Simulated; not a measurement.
# C₂H₆BBrO: a spread of methods and bases

How do the results and run time of C₂H₆BBrO respond when the settings are drawn wide?

Program: an electronic-structure code, Gaussian basis. Level of theory: the settings change from run to run. These are calculated values, not measurements.

## 1. The molecule

The geometry comes from an earlier relaxation with PBE0-D4 in a triple-zeta def2 set; it is a stationary point, not always the lowest conformer.

11 atoms, charge 0, spin multiplicity 1.

Atoms are counted from 1 here; the program's logs count them from 0.

Bond lengths: B1–C2 1.563 Å, B1–Br5 2.126 Å, B1–H6 1.198 Å, B1–H7 1.195 Å, C2–C3 1.485 Å, C2–O4 1.307 Å, C3–H8 1.086 Å, C3–H9 1.094 Å, C3–H10 1.098 Å, O4–H11 0.968 Å. Angles: C2–B1–Br5 81.5°, C2–B1–H6 114.8°, C2–B1–H7 116.1°, Br5–B1–H6 107.5°, Br5–B1–H7 109.1°, H6–B1–H7 120.1°, B1–C2–C3 124.2°, B1–C2–O4 119.4°, C3–C2–O4 116.3°, C2–C3–H8 111.1°, C2–C3–H9 112.7°, C2–C3–H10 106.6°, H8–C3–H9 109.7°, H8–C3–H10 108.4°, H9–C3–H10 108.2°, C2–O4–H11 111.6°.

## 2. r2SCAN/6-31G*

This run has atoms shaken by 0.03 Å, a grid of angular degree 11, a point charge of 2.00 e beside it.

The input, in.yaml:

```yaml
crystal:
  periodic: [false, false, false]
  atoms:
    - {symbol: B, position_ang: [-1.008849, 1.092394, -0.483401]}
    - {symbol: C, position_ang: [-0.176154, -0.275488, -0.178566]}
    - {symbol: C, position_ang: [0.773589, -0.434845, 1.002619]}
    - {symbol: O, position_ang: [-0.436124, -1.296893, -0.865415]}
    - {symbol: Br, position_ang: [0.821813, 1.486613, -1.585798]}
    - {symbol: H, position_ang: [-1.025799, 1.839737, 0.408740]}
    - {symbol: H, position_ang: [-1.919397, 0.964008, -1.302960]}
    - {symbol: H, position_ang: [1.150769, 0.518559, 1.257170]}
    - {symbol: H, position_ang: [1.604831, -1.069769, 0.670432]}
    - {symbol: H, position_ang: [0.214008, -0.893368, 1.759255]}
    - {symbol: H, position_ang: [0.191757, -2.029546, -0.695404]}
basis:
  gaussian: {orbitals: "6-31G*", final_grid: {core_spheres: 5, valence_spheres: 4, degree: 11}, point_charges: [{charge: 2.00, position_ang: [4.834, -0.814, -0.373]}]}
hamiltonian: {xc: {name: r2SCAN}}
```

Command:

```sh
$ dft run in.yaml --threads 4 --pin off --events-out ev --progress --plain --max-ram 10444MiB
```

The program printed:

```text
Functional definition: r2SCAN
  name "r2SCAN"
  cite "Furness, Kaplan, Ning, Perdew & Sun, J. Phys. Chem. Lett. 11, 8208 (2020) doi:10.1021/acs.jpclett.0c02405"
  cite "Furness, Kaplan, Ning, Perdew & Sun, J. Phys. Chem. Lett. 11, 9248 (2020) doi:10.1021/acs.jpclett.0c03077"
  parent r2scan
  parameter k0 = 0.174
  parameter k1 = 0.065
  parameter a1 = 4.9479
  exchange = r2scan_x(k0 = k0, k1 = k1, a1 = a1)
  correlation = r2scan_c
1232 factors; their error is unknown
mean field evaluation 1: about -74924.7184 eV, gradient 4.6e1 eV
mean field evaluation 2: about -74922.0372 eV, gradient 5.7e1 eV
mean field evaluation 4: about -74929.3896 eV, gradient 3.1e0 eV
mean field evaluation 8: about -74929.3600 eV, gradient 9.9e-1 eV
mean field evaluation 16: about -74929.3617 eV, gradient 5.8e-4 eV
mean field -74929.36173128 eV, -2753.6032546788 hartree, gradient 4.3e-5 eV, S^2 0.000000; 0 other end points of the search recorded, 0 dependent functions left out
reference -74929.36174497 eV, -2753.6032551822 hartree; 33, 33 occupied and 74, 74 virtual orbitals, 1232 factors
Total energy: -74929.36174497 eV, -2753.6032551822 hartree
```

Wall time 0.55 s (4 threads of Intel Xeon 6975P-C, shared host).

## 3. PBE/aug-cc-pVTZ

Options: atoms shaken by 0.03 Å, D3(BJ) dispersion.

The input, in.yaml:

```yaml
crystal:
  periodic: [false, false, false]
  atoms:
    - {symbol: B, position_ang: [-0.927547, 1.057615, -0.490031]}
    - {symbol: C, position_ang: [-0.183371, -0.279519, -0.202960]}
    - {symbol: C, position_ang: [0.775973, -0.475715, 0.922562]}
    - {symbol: O, position_ang: [-0.534796, -1.369629, -0.838325]}
    - {symbol: Br, position_ang: [0.765106, 1.463418, -1.536559]}
    - {symbol: H, position_ang: [-0.998846, 1.815205, 0.410038]}
    - {symbol: H, position_ang: [-1.918735, 0.998462, -1.270688]}
    - {symbol: H, position_ang: [1.163435, 0.522871, 1.313365]}
    - {symbol: H, position_ang: [1.553057, -1.070199, 0.661629]}
    - {symbol: H, position_ang: [0.195398, -0.863602, 1.719050]}
    - {symbol: H, position_ang: [0.160946, -2.045011, -0.698448]}
basis:
  gaussian: {orbitals: aug-cc-pVTZ}
hamiltonian: {xc: {name: PBE}, dispersion: d3bj}
output: {forces: true}
```

Same command.

The program printed, shortened:

```text
Functional definition: PBE
  name "PBE"
  cite "Perdew, Burke & Ernzerhof, Phys. Rev. Lett. 77, 3865 (1996) doi:10.1103/PhysRevLett.77.3865"
  parent pbe
[...]
1671 factors; their error is unknown
[...]
mean field -74927.43853589 eV, -2753.5325785520 hartree, gradient 2.2e-5 eV, S^2 0.000000; 0 other end points of the search recorded, 0 dependent functions left out
[...]
reference -74927.43860462 eV, -2753.5325810778 hartree; 33, 33 occupied and 348, 348 virtual orbitals, 1671 factors
Total energy: -74927.68524493 eV, -2753.5416449418 hartree
Atom 0 at    -0.927547     1.057615    -0.490031 Å, force    -1.758774    -0.313455    -0.720011 eV/Å
Atom 1 at    -0.183371    -0.279519    -0.202960 Å, force    -0.474815     0.754945     0.837711 eV/Å
Atom 2 at     0.775973    -0.475715     0.922562 Å, force    -1.365180     4.006870     0.237883 eV/Å
Atom 3 at    -0.534796    -1.369629    -0.838325 Å, force     0.310839    -0.549786    -0.638495 eV/Å
Atom 4 at     0.765106     1.463418    -1.536559 Å, force     0.934134     0.252311    -0.730428 eV/Å
Atom 5 at    -0.998846     1.815205     0.410038 Å, force    -0.018220     0.323084     0.519993 eV/Å
Atom 6 at    -1.918735     0.998462    -1.270688 Å, force     0.900889    -0.038130     0.693204 eV/Å
Atom 7 at     1.163435     0.522871     1.313365 Å, force    -0.343792    -1.073268    -0.626661 eV/Å
Atom 8 at     1.553057    -1.070199     0.661629 Å, force     2.702812    -2.179705    -0.644849 eV/Å
Atom 9 at     0.195398    -0.863602     1.719050 Å, force    -0.701296    -0.873240     1.109490 eV/Å
Atom 10 at     0.160946    -2.045011    -0.698448 Å, force    -0.186596    -0.309627    -0.037836 eV/Å
Dipole moment:     0.420280    -0.798933     0.456569 e Å
```

Run time: 3.5 s. Hardware: 4 threads of Intel Xeon 6975P-C, shared host; peak memory 0.76 GiB.

Largest force 4.240 eV/Å, dipole 4.86 D.

## 4. PBE0-DH/def2-mTZVPP

The input, in.yaml:

```yaml
crystal:
  periodic: [false, false, false]
  atoms:
    - {symbol: B, position_ang: [-0.970986, 1.078412, -0.484160]}
    - {symbol: C, position_ang: [-0.208242, -0.251078, -0.179760]}
    - {symbol: C, position_ang: [0.752393, -0.424076, 0.938885]}
    - {symbol: O, position_ang: [-0.477951, -1.319862, -0.881406]}
    - {symbol: Br, position_ang: [0.807333, 1.478667, -1.578355]}
    - {symbol: H, position_ang: [-1.014713, 1.852574, 0.429018]}
    - {symbol: H, position_ang: [-1.888157, 0.996711, -1.245297]}
    - {symbol: H, position_ang: [1.123247, 0.535708, 1.287546]}
    - {symbol: H, position_ang: [1.594330, -1.071843, 0.675788]}
    - {symbol: H, position_ang: [0.197037, -0.898763, 1.757901]}
    - {symbol: H, position_ang: [0.151109, -2.033348, -0.699660]}
basis:
  gaussian: {orbitals: def2-mTZVPP}
hamiltonian: {xc: {name: PBE0-DH}}
output: {forces: true}
```

The command is unchanged.

The program printed, shortened:

```text
Functional definition: PBE0-DH
  name "PBE0-DH"
  cite "Brémond & Adamo, J. Chem. Phys. 135, 024106 (2011) doi:10.1063/1.3604569"
  cite "Perdew, Burke & Ernzerhof, Phys. Rev. Lett. 77, 3865 (1996) doi:10.1103/PhysRevLett.77.3865"
[...]
1350 factors; integrals over basis functions are off by at most 1.1e-3 eV
[...]
mean field -74923.05183846 eV, -2753.3713703950 hartree, gradient 7.8e-6 eV, S^2 0.000000; 0 other end points of the search recorded, 0 dependent functions left out
13 core orbitals not correlated: weight in the atoms' cores, before any rotation towards them, 1.000 or more for the frozen orbitals, at most 0.000 for the correlated occupied ones
reference -74923.05185850 eV, -2753.3713711314 hartree; 20, 20 occupied and 114, 114 virtual orbitals, 1350 factors
second order -27.45279639 eV of doubles, -0.00000000 eV of singles
[...]
Atom 1 at    -0.208242    -0.251078    -0.179760 Å, force    -0.012073    -0.047936    -0.006217 eV/Å
Atom 2 at     0.752393    -0.424076     0.938885 Å, force     0.042695    -0.055407     0.075645 eV/Å
Atom 3 at    -0.477951    -1.319862    -0.881406 Å, force     0.188762    -0.032915     0.103333 eV/Å
Atom 4 at     0.807333     1.478667    -1.578355 Å, force     0.001427    -0.025640     0.000159 eV/Å
Atom 5 at    -1.014713     1.852574     0.429018 Å, force    -0.002254    -0.092892    -0.083653 eV/Å
Atom 6 at    -1.888157     0.996711    -1.245297 Å, force     0.089409    -0.007602     0.086472 eV/Å
Atom 7 at     1.123247     0.535708     1.287546 Å, force    -0.034109    -0.084082    -0.047575 eV/Å
Atom 8 at     1.594330    -1.071843     0.675788 Å, force    -0.089035     0.082448     0.012633 eV/Å
Atom 9 at     0.197037    -0.898763     1.757901 Å, force     0.040746     0.054960    -0.096228 eV/Å
Atom 10 at     0.151109    -2.033348    -0.699660 Å, force    -0.149301     0.149660    -0.045746 eV/Å
Dipole moment:     0.325707    -0.922172     0.577906 e Å
```

Wall time 3.7 s (4 threads of Intel Xeon 6975P-C, shared host).

Largest force 0.218 eV/Å, dipole 5.46 D.

## 5. CAM-B3LYP/6-31G

This run has atoms shaken by 0.15 Å, density fitting with cc-pVTZ-jkfit, a point charge of -1.00 e beside it, D3(BJ) with three-body dispersion.

The input, in.yaml:

```yaml
crystal:
  periodic: [false, false, false]
  atoms:
    - {symbol: B, position_ang: [-1.062906, 1.131284, -0.348744]}
    - {symbol: C, position_ang: [-0.101566, -0.090503, -0.052007]}
    - {symbol: C, position_ang: [0.776327, -0.204491, 0.781398]}
    - {symbol: O, position_ang: [-0.684845, -1.371845, -0.959680]}
    - {symbol: Br, position_ang: [0.741789, 1.517291, -1.699926]}
    - {symbol: H, position_ang: [-0.984536, 1.723243, 0.473332]}
    - {symbol: H, position_ang: [-2.004940, 1.237437, -1.075870]}
    - {symbol: H, position_ang: [1.115360, 0.692922, 1.077239]}
    - {symbol: H, position_ang: [1.728956, -0.914720, 0.742827]}
    - {symbol: H, position_ang: [0.076547, -0.962479, 1.764540]}
    - {symbol: H, position_ang: [0.298418, -1.946575, -0.638455]}
basis:
  gaussian: {orbitals: 6-31G, fitting: {mean_field: cc-pVTZ-jkfit}, point_charges: [{charge: -1.00, position_ang: [5.891, 0.840, 0.278]}]}
hamiltonian: {xc: {name: CAM-B3LYP}, dispersion: d3bjatm}
```

The command is unchanged.

The program printed, shortened:

```text
Functional definition: CAM-B3LYP
  name "CAM-B3LYP"
  cite "Yanai, Tew & Handy, Chem. Phys. Lett. 393, 51 (2004) doi:10.1016/j.cplett.2004.06.011"
  cite "Iikura, Tsuneda, Yanai & Hirao, J. Chem. Phys. 115, 3540 (2001) doi:10.1063/1.1383587"
  cite "Becke, Phys. Rev. A 38, 3098 (1988) doi:10.1103/PhysRevA.38.3098"
  cite "Lee, Yang & Parr, Phys. Rev. B 37, 785 (1988) doi:10.1103/PhysRevB.37.785"
  cite "Vosko, Wilk & Nusair, Can. J. Phys. 58, 1200 (1980) doi:10.1139/p80-159"
[...]
  # Exact exchange under (alpha + beta erf(omega r))/r, Becke's under what is left of 1/r.
[...]
703 factors; integrals over basis functions are off by at most 2.9e-2 eV
703 factors; integrals over basis functions are off by at most 3.5e-7 eV
[...]
mean field -74924.75779980 eV, -2753.4340633177 hartree, gradient 3.8e-5 eV, S^2 0.000000; 0 other end points of the search recorded, 0 dependent functions left out
reference -74924.75790668 eV, -2753.4340672454 hartree; 33, 33 occupied and 44, 44 virtual orbitals, 703 factors
Total energy: -74924.96506156 eV, -2753.4416800470 hartree
```

Run time: 0.5 s. Hardware: 4 threads of Intel Xeon 6975P-C, shared host.

(Part 1 of 2 ends here.)
